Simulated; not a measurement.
Program: an electronic-structure code.

The input (input.yaml):

```yaml
crystal:
  lattice:
    - [5.6537, 0.0, 0.0]
    - [0.0, 5.6537, 0.0]
    - [0.0, 0.0, 23.893975]
  atoms:
    - { symbol: Ga, position: [0.0, 0.0, 0.0418516] }
    - { symbol: As, position: [0.25, 0.25, 0.2193137] }
    - { symbol: Ga, position: [0.0, 0.5, 0.1601596] }
    - { symbol: As, position: [0.25, 0.75, 0.1010056] }
    - { symbol: Ga, position: [0.5, 0.0, 0.1601596] }
    - { symbol: As, position: [0.75, 0.25, 0.1010056] }
    - { symbol: Ga, position: [0.5, 0.5, 0.0418516] }
    - { symbol: As, position: [0.75, 0.75, 0.2193137] }
    - { symbol: Ga, position: [0.0, 0.0, 0.2784677] }
    - { symbol: As, position: [0.25, 0.25, 0.4559298] }
    - { symbol: Ga, position: [0.0, 0.5, 0.3967758] }
    - { symbol: As, position: [0.25, 0.75, 0.3376217] }
    - { symbol: Ga, position: [0.5, 0.0, 0.3967758] }
    - { symbol: As, position: [0.75, 0.25, 0.3376217] }
    - { symbol: Ga, position: [0.5, 0.5, 0.2784677] }
    - { symbol: As, position: [0.75, 0.75, 0.4559298] }
    - { symbol: Si, position: [0.2433111, 0.7243914, 0.6252889] }
    - { symbol: H, position: [0.0966732, 0.9229723, 0.6046627] }
    - { symbol: H, position: [0.1447155, 0.4983171, 0.6046627] }
    - { symbol: H, position: [0.488389, 0.7520954, 0.6046627] }
    - { symbol: H, position: [0.2433111, 0.7243914, 0.6872292] }
basis:
  ecutwfc: 420.0
kpoints:
  mp_grid: { grid: [3, 3, 1] }
hamiltonian:
  xc: pbe
  dispersion: d3bj
  pseudopotentials: { kind: paw, paw: { folder: soft_1 } }
scf:
  occupations: { method: fermi_dirac, width: 0.05 }
  lower_state_search: "off"
  max_iter: 54
md:
  timestep: 0.75
  n_steps: 25
  ensemble: nvt_langevin
  initial_velocities: zero
  seed: 452025
  initial_site_velocities:
    - { site: 16, velocity: [0.0, 0.0, -0.077514] }
    - { site: 17, velocity: [0.0, 0.0, -0.077514] }
    - { site: 18, velocity: [0.0, 0.0, -0.077514] }
    - { site: 19, velocity: [0.0, 0.0, -0.077514] }
    - { site: 20, velocity: [0.0, 0.0, -0.077514] }
  constraints: [{ sites: [0, 3, 5, 6] }]
  temperature_schedule: [{ n_steps: 500, end_temperature: 100.0 }]
```

Run as:

```bash
$ dft run input.yaml --threads 4 --pin off --max-ram 10240MiB --backend cpu --events-out ev --progress --plain --runs-dir out
```

Task: Does this input run?

Result: The input was rejected before any iteration.

```
Error: 2 input errors — fix all and re-run
  1. invalid value for `md.temperature`: is required — the nvt_* ensembles, npt_langevin and the maxwell_boltzmann velocity draw need a target temperature in K
  2. invalid value for `md.initial_site_velocities`: a typed velocity only applies to ensemble: nve — a thermostat acts on every atom and takes it away within about 1/md.friction (nvt_langevin, npt_langevin) or a few md.nose_hoover.tau (nvt_nose_hoover); run nve, or drop the list
```

Run time: the PBE-D3(BJ) dynamics run behind this (21 atoms in its input) lasted 0.04 s of wall time on 4 threads of Intel Xeon Platinum 8259CL (Skylake/Cascade Lake). The host was shared, so the time is rough. The program was a development build.
